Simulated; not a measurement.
# SnTe3 (Fm-3m): notebook

One crystal, SnTe3, is run at these levels: LDA; tasks: single point, equation of state.

All numbers are computed with an electronic-structure code; they aren't measurements. Logs are shortened: lines on timing, memory, paths and dates and some standing lists are left out, and cuts for length are marked.

**1. Starting point**

Symmetry: Fm-3m, No. 225, cubic system. The conventional cell has a = 7.722 Å, b = 7.722 Å, c = 7.722 Å, α = 90.00°, β = 90.00°, γ = 90.00°. Te (site symmetry m-3m) is surrounded by 8 Te at 3.34 Å. Te (site symmetry -43m) is surrounded by 4 Te at 3.34 Å and 4 Sn at 3.34 Å. Around Sn (site symmetry m-3m) lie 8 Te at 3.34 Å.

The cell comes from a database or a generator and needn't be the stable form of this composition.

**2. Single point, LDA, 27.06 Å³/atom (volume scaled by 0.94)**

Contents of input.yaml:

```yaml
crystal:
  lattice:
    - [0.0, 3.7823964951, 3.7823964951]
    - [3.7823964951, 0.0, 3.7823964951]
    - [3.7823964951, 3.7823964951, 0.0]
  atoms:
    - { symbol: Te, position: [0.5, 0.5, 0.5] }
    - { symbol: Te, position: [0.75, 0.75, 0.75] }
    - { symbol: Te, position: [0.25, 0.25, 0.25] }
    - { symbol: Sn, position: [0.0, 0.0, 0.0] }
kpoints:
  mp_grid: { grid: [6, 6, 6] }
scf:
  occupations: { method: fermi_dirac, width: 0.05 }
hamiltonian:
  xc: lda
  pseudopotentials: { kind: all_electron, lapw: { basis_error: 0.002 } }
output:
  forces: true
  stress: true
  eigenvalues: true
```

Potentials or basis: all-electron LAPW, scalar-relativistic.

On the command line:

```
dft run input.yaml --threads 2 --pin off --max-ram 8192MiB --backend cpu --events-out ev --progress --plain --runs-dir out
```

Output:

```text
Warning: RAYON_NUM_THREADS=2 ignored (pool sized by the plan → 2); use --threads N
LAPW: plane waves up to 6.325 Å⁻¹, error target 2.0e-3 eV per atom; small_component_spin mean_spin; Sn in spheres of 1.660 Å, 22 of its electrons in bands, Dirac shells []; Te in spheres of 1.616 Å, 24 of its electrons in bands, Dirac shells [] (how accurate: hamiltonian.pseudopotentials.lapw.basis_error, Limitations)
Engine: dft, aarch64-unknown-linux-gnu
Pseudopotentials: kind: all_electron
Pseudopotential: Te, LAPW, valence charge 24, lapw/all_electron/scalar/gaussian/Te, Koelling and Harmon's equation, gaussian nucleus
Pseudopotential: Sn, LAPW, valence charge 22, lapw/all_electron/scalar/gaussian/Sn, Koelling and Harmon's equation, gaussian nucleus
Functional definition: SPW92
  exchange = slater_x
  correlation = pw_c
Crystal: 4 atoms, lattice volume = 108.226 Å³
Basis set: ecut = 152.411796851178 eV, 459 PW (Γ), exchange–correlation at level 2
Bands: 57, of which v1, the nominal top of the filled ones, is band 47 counted from 1 (46 counted from 0)
Symmetry: 48 space group operations
Space group: Fm-3m (ITA 225), of the structure as read, at distance tolerance 4.8e-5 Å
k-points: 16 of 216
Non-local potential: Te, projectors of the file, none
Non-local potential: Sn, projectors of the file, none
Initial density: superposition of atomic densities (chi_scale 0.1, normalization cell, long waves kept (reshape's long-wave potential 0.00 eV rms))
Initial wavefunctions: plane waves of lowest kinetic energy (no species holds an atomic orbital)
Functional: x = slater, c = lda
iter 1 solved again at ethr=1.92e-4 eV; its pass at ethr=1.00e-1 eV (dr2=1.80e-1 eV) is discarded
SCF iter   1: F=—  HF=-722139.883065 eV  |F-HF|=—  |Δ(HF+E_count)|=         —  Δρ=9.00e-3  dr2=1.81e-1  ethr=1.92e-4  ⟨swp⟩=3.0  Hψ=6171  notcnv=0
preconditioner: auto → Kerker (q_TF=auto, 2.665 Å⁻¹)  [metal: Δε(μ)=0.021 eV  Ē_g=10.210 eV  σ=0.050 eV  W_gap=0.10  n_scr=26 (ndim 8)  ℏωp=16.7 eV  f_vac=0.000  D(μ)=4.31/eV (n_scr^D=26)]
SCF iter   2: F=—  HF=-722139.813627 eV  |F-HF|=—  |Δ(HF+E_count)|=   6.94e-2  Δρ=4.20e-3  dr2=2.58e-2  ethr=1.92e-4  ⟨swp⟩=2.0  Hψ=2791  notcnv=0
SCF iter   3: F=—  HF=-722139.810655 eV  |F-HF|=—  |Δ(HF+E_count)|=   2.97e-3  Δρ=2.84e-3  dr2=1.54e-2  ethr=2.75e-5  ⟨swp⟩=2.0  Hψ=2709  notcnv=0
iter 4 solved again at ethr=1.04e-6 eV; its pass at ethr=1.63e-5 eV (dr2=9.77e-4 eV) is discarded
SCF iter   4: F=—  HF=-722139.809453 eV  |F-HF|=—  |Δ(HF+E_count)|=   1.20e-3  Δρ=7.79e-4  dr2=9.76e-4  ethr=1.04e-6  ⟨swp⟩=2.0  Hψ=4586  notcnv=0
SCF iter   5: F=—  HF=-722139.809629 eV  |F-HF|=—  |Δ(HF+E_count)|=   1.76e-4  Δρ=3.43e-4  dr2=3.85e-4  ethr=1.04e-6  ⟨swp⟩=2.0  Hψ=2709  notcnv=0
SCF iter   6: F=—  HF=-722139.809443 eV  |F-HF|=—  |Δ(HF+E_count)|=   1.86e-4  Δρ=1.70e-4  dr2=5.55e-5  ethr=4.10e-7  ⟨swp⟩=2.0  Hψ=2709  notcnv=0
SCF iter   7: F=—  HF=-722139.809433 eV  |F-HF|=—  |Δ(HF+E_count)|=   9.55e-6  Δρ=8.45e-5  dr2=1.05e-5  ethr=5.91e-8  ⟨swp⟩=2.0  Hψ=2709  notcnv=0
SCF iter   8: F=—  HF=-722139.809434 eV  |F-HF|=—  |Δ(HF+E_count)|=   2.81e-7  Δρ=2.34e-5  dr2=1.34e-6  ethr=1.11e-8  ⟨swp⟩=2.0  Hψ=2709  notcnv=0
SCF iter   9: F=—  HF=-722139.809433 eV  |F-HF|=—  |Δ(HF+E_count)|=   4.04e-7  Δρ=8.37e-6  dr2=7.28e-8  ethr=1.43e-9  ⟨swp⟩=2.0  Hψ=2709  notcnv=0
SCF iter  10: F=-722139.809433 eV  HF=-722139.809433 eV  |F-HF|=3.96e-8  |Δ(HF+E_count)|=   6.57e-8  Δρ=4.58e-6  dr2=5.86e-8  ethr=7.74e-11  ⟨swp⟩=2.0  Hψ=2709  notcnv=0
SCF 1 converged in 10 iterations: F = -722139.809433 eV  dr2 = 5.86e-8
SCF converged after 10 iterations
Free energy (F): -722139.809433 eV
Harris-Foulkes:  -722139.809433 eV  (|F-HF|=3.96e-8)
Internal energy: -722139.771358 eV  (E = F + TS)
E sigma→0 (E₀):  -722139.790396 eV
Entropy (-TS):   -0.038075 eV (-9.519 meV/atom)
Fermi energy:    14.207380 eV
--- Per-component energies (eV) ---
  E_band       = -3813.916294
  E_kinetic    = 761712.455010
  E_xc         = -18261.941205
  E_electrostatic = -1465590.285163  (all electrons and nuclei)
  E_smearing   = -0.038075  (= −TS)
  E_closure    = 0.000000  (closes the sum)
  E_atoms      = -722124.379963  (free atoms, spherical and without spin; not in F)
  Σ components = -722139.809433   (vs F -722139.809433, Δ=0.00e0)
  Basis errors (estimates in eV, not in F): energy 5.1e-4 per atom: plane waves 4.9e-4 (2.6e-4 summed), levels above the bands 4.4e-62, relativity 2.4e-9, radial functions 1.8e-5, core shells 1.4e-10; eigenvalues (radial functions only) 4.0e-6; not estimated: angular momenta, meshes, grids; target (lapw.basis_error) 2.0e-3; muffin-tin radii Sn 1.660 Å, Te 1.616 Å
--- Forces (eV/Å), atoms counted from 1 ---
  atom   1  Te     0.00000000     0.00000000    -0.00000000
  atom   2  Te     0.00000000    -0.00000000    -0.00000000
  atom   3  Te     0.00000000     0.00000000    -0.00000000
  atom   4  Sn    -0.00000000    -0.00000000    -0.00000000
  max |Σ_I F_I| component: 2.89e-19 eV/Å
--- Stress (GPa, compression-positive) ---
       -0.708315      -0.000000       0.000000
       -0.000000      -0.708315      -0.000000
        0.000000      -0.000000      -0.708315
  P = ⅓ Tr σ = -0.7083 GPa (-7.083 kbar)
--- Band table (eV; the first three rows and the last of 16) ---
  k-point 0: bands = ["-145.4758", "-144.9750", "-144.9750", "-114.9225", "-95.6912", "-95.6912", "-95.6912", "-95.1924", "-95.1924", "-95.1924", "-95.1924", "-95.1924", "-95.1924", "-70.8402", "-70.8402", "-70.8402", "-23.2708", "-23.2708", "-23.2693", "-23.2693", "-23.2693", "-22.7874", "-22.7874", "-22.7832", "-22.7832", "-22.7832", "-22.7785", "-22.7785", "-22.7785", "-22.7749", "-22.7749", "-7.2692", "-7.2692", "-7.2692", "-7.2615", "-7.2615", "0.2259", "3.8794", "4.6029", "8.8936", "10.6593", "10.6593", "10.6593", "10.6668", "10.6668", "10.6668", "12.1951", "12.1951", "12.1951", "17.1859", "17.1859", "18.5784", "18.5784", "18.5784", "24.9911", "24.9911", "24.9911"]
  k-point 1: bands = ["-145.4758", "-144.9750", "-144.9750", "-114.9225", "-95.6912", "-95.6912", "-95.6912", "-95.1924", "-95.1924", "-95.1924", "-95.1924", "-95.1924", "-95.1924", "-70.8402", "-70.8402", "-70.8402", "-23.2708", "-23.2708", "-23.2693", "-23.2693", "-23.2692", "-22.7866", "-22.7866", "-22.7829", "-22.7829", "-22.7828", "-22.7790", "-22.7787", "-22.7787", "-22.7758", "-22.7758", "-7.2696", "-7.2689", "-7.2689", "-7.2615", "-7.2615", "0.4131", "3.7040", "4.3594", "8.3153", "9.8808", "10.0768", "10.0768", "11.0742", "11.0742", "12.1762", "12.4209", "12.4209", "13.6167", "17.2102", "17.8238", "17.8238", "18.3492", "18.3492", "23.8051", "23.8051", "25.3134"]
  k-point 2: bands = ["-145.4758", "-144.9750", "-144.9750", "-114.9225", "-95.6912", "-95.6912", "-95.6912", "-95.1924", "-95.1924", "-95.1924", "-95.1924", "-95.1924", "-95.1924", "-70.8402", "-70.8402", "-70.8402", "-23.2707", "-23.2707", "-23.2694", "-23.2694", "-23.2691", "-22.7844", "-22.7844", "-22.7820", "-22.7820", "-22.7818", "-22.7802", "-22.7795", "-22.7795", "-22.7781", "-22.7781", "-7.2705", "-7.2683", "-7.2683", "-7.2616", "-7.2616", "0.9453", "3.0394", "4.0151", "7.4473", "9.7688", "9.7688", "10.5600", "10.7438", "10.7438", "13.5363", "13.5363", "14.1741", "14.2540", "16.6762", "17.0967", "17.0967", "19.7863", "19.7863", "22.6365", "23.3137", "23.3137"]
  k-point 15: bands = ["-145.4758", "-144.9750", "-144.9750", "-114.9225", "-95.6912", "-95.6912", "-95.6912", "-95.1924", "-95.1924", "-95.1924", "-95.1924", "-95.1924", "-95.1924", "-70.8402", "-70.8402", "-70.8402", "-23.2706", "-23.2705", "-23.2696", "-23.2694", "-23.2690", "-22.7860", "-22.7839", "-22.7829", "-22.7818", "-22.7809", "-22.7802", "-22.7800", "-22.7789", "-22.7787", "-22.7766", "-7.2713", "-7.2682", "-7.2667", "-7.2626", "-7.2612", "2.3321", "2.4318", "2.9160", "6.0319", "9.0165", "9.3535", "10.9201", "11.5091", "13.7411", "14.0875", "14.3992", "14.4698", "15.4245", "16.4744", "17.0336", "17.0500", "20.4352", "20.8642", "20.9554", "21.6399", "21.7944"]
```

Run time: 7.5 s. Hardware: 2 threads of Arm Neoverse V2, shared host; peak memory 0.35 GiB.

Results:

| Item | Value |
| --- | --- |
| Free energy | -722139.8094 eV |
| Pressure | -0.7 GPa |
| Band gap on the k mesh | none (metal or under the smearing width) |

**3. Single point, LDA, 27.63 Å³/atom (volume scaled by 0.96)**

input.yaml, as its differences from that of step 2:

```diff
@@ -2,5 +2,5 @@
   lattice:
-    - [0.0, 3.7823964951, 3.7823964951]
-    - [3.7823964951, 0.0, 3.7823964951]
-    - [3.7823964951, 3.7823964951, 0.0]
+    - [0.0, 3.8090339678, 3.8090339678]
+    - [3.8090339678, 0.0, 3.8090339678]
+    - [3.8090339678, 3.8090339678, 0.0]
   atoms:
```

Potentials or basis: all-electron LAPW, scalar-relativistic.

On the command line:

```
dft run input.yaml --threads 2 --pin off --max-ram 8192MiB --backend cpu --events-out ev --progress --plain --runs-dir out
```

Wall time 7.5 s (2 threads of Arm Neoverse V2, shared host); peak memory 0.35 GiB.

It converged, with:

```yaml
Free_energy: -722139.7909 eV
Pressure: -1.8 GPa
Band_gap_on_the_k_mesh: none (metal or under the smearing width)
```

**4. Single point, LDA, 28.21 Å³/atom (volume scaled by 0.98)**

input.yaml, as its differences from that of step 3:

```diff
@@ -2,5 +2,5 @@
   lattice:
-    - [0.0, 3.8090339678, 3.8090339678]
-    - [3.8090339678, 0.0, 3.8090339678]
-    - [3.8090339678, 3.8090339678, 0.0]
+    - [0.0, 3.8353039977, 3.8353039977]
+    - [3.8353039977, 0.0, 3.8353039977]
+    - [3.8353039977, 3.8353039977, 0.0]
   atoms:
```

On the command line:

```
dft run input.yaml --threads 2 --pin off --max-ram 8192MiB --backend cpu --events-out ev --progress --plain --runs-dir out
```

It took 7.5 s on 2 threads of Arm Neoverse V2, shared host; peak memory 0.35 GiB.

It converged, with:

* Free energy: -722139.7570 eV
* Pressure: -2.9 GPa
* Band gap on the k mesh: none (metal or under the smearing width)

**5. Single point, LDA, 28.78 Å³/atom**

input.yaml, as its differences from that of step 4:

```diff
@@ -2,5 +2,5 @@
   lattice:
-    - [0.0, 3.8353039977, 3.8353039977]
-    - [3.8353039977, 0.0, 3.8353039977]
-    - [3.8353039977, 3.8353039977, 0.0]
+    - [0.0, 3.861219, 3.861219]
+    - [3.861219, 0.0, 3.861219]
+    - [3.861219, 3.861219, 0.0]
   atoms:
```

On the command line:

```
dft run input.yaml --threads 2 --pin off --max-ram 8192MiB --backend cpu --events-out ev --progress --plain --runs-dir out
```

It took 7.2 s on 2 threads of Arm Neoverse V2, shared host; peak memory 0.34 GiB.

The run converged. Its results:

```
Free energy            : -722139.7094 eV
Pressure               : -3.8 GPa
Band gap on the k mesh : none (metal or under the smearing width)
```

**6. Single point, LDA, 29.36 Å³/atom (volume scaled by 1.02)**

input.yaml, as its differences from that of step 5:

```diff
@@ -2,5 +2,5 @@
   lattice:
-    - [0.0, 3.861219, 3.861219]
-    - [3.861219, 0.0, 3.861219]
-    - [3.861219, 3.861219, 0.0]
+    - [0.0, 3.886790732, 3.886790732]
+    - [3.886790732, 0.0, 3.886790732]
+    - [3.886790732, 3.886790732, 0.0]
   atoms:
```

Potentials or basis: all-electron LAPW, scalar-relativistic.

On the command line:

```
dft run input.yaml --threads 2 --pin off --max-ram 8192MiB --backend cpu --events-out ev --progress --plain --runs-dir out
```

Wall time 6.5 s (2 threads of Arm Neoverse V2, shared host); peak memory 0.34 GiB.

Results (log left out):

* Free energy: -722139.6493 eV
* Pressure: -4.6 GPa
* Band gap on the k mesh: none (metal or under the smearing width)

**7. Single point, LDA, 29.93 Å³/atom (volume scaled by 1.04)**

input.yaml, as its differences from that of step 6:

```diff
@@ -2,5 +2,5 @@
   lattice:
-    - [0.0, 3.886790732, 3.886790732]
-    - [3.886790732, 0.0, 3.886790732]
-    - [3.886790732, 3.886790732, 0.0]
+    - [0.0, 3.9120303401, 3.9120303401]
+    - [3.9120303401, 0.0, 3.9120303401]
+    - [3.9120303401, 3.9120303401, 0.0]
   atoms:
```

On the command line:

```
dft run input.yaml --threads 2 --pin off --max-ram 8192MiB --backend cpu --events-out ev --progress --plain --runs-dir out
```

Wall time 6.5 s (2 threads of Arm Neoverse V2, shared host); peak memory 0.34 GiB.

It converged, with:

```
Free energy            : -722139.5780 eV
Pressure               : -5.3 GPa
Band gap on the k mesh : none (metal or under the smearing width)
```

**8. Single point, LDA, 30.51 Å³/atom (volume scaled by 1.06)**

input.yaml, as its differences from that of step 7:

```diff
@@ -2,5 +2,5 @@
   lattice:
-    - [0.0, 3.9120303401, 3.9120303401]
-    - [3.9120303401, 0.0, 3.9120303401]
-    - [3.9120303401, 3.9120303401, 0.0]
+    - [0.0, 3.9369484026, 3.9369484026]
+    - [3.9369484026, 0.0, 3.9369484026]
+    - [3.9369484026, 3.9369484026, 0.0]
   atoms:
```

On the command line:

```
dft run input.yaml --threads 2 --pin off --max-ram 8192MiB --backend cpu --events-out ev --progress --plain --runs-dir out
```

It took 7.3 s on 2 threads of Arm Neoverse V2, shared host; peak memory 0.34 GiB.

Results (log left out):

| Quantity | Value |
| --- | --- |
| Free energy | -722139.4970 eV |
| Pressure | -5.9 GPa |
| Band gap on the k mesh | none (metal or under the smearing width) |

**9. Equation of state, LDA**

Potentials or basis: all-electron LAPW, scalar-relativistic.

No new run: the results of the series are fitted here.

What came out:

```yaml
Equilibrium_volume: "26.72 Å³/atom (rough: see the caveat)"
Bulk_modulus: 59 GPa (rough)
```

Energy against volume, from the lowest point:
| volume (Å³/atom) | energy (meV/atom) |
| --- | --- |
| 27.056 | 0.00 |
| 27.632 | 4.63 |
| 28.208 | 13.10 |
| 28.783 | 25.00 |
| 29.359 | 40.03 |
| 29.935 | 57.85 |
| 30.510 | 78.12 |

Caveat: the minimum lies near or beyond the end of the volumes run.
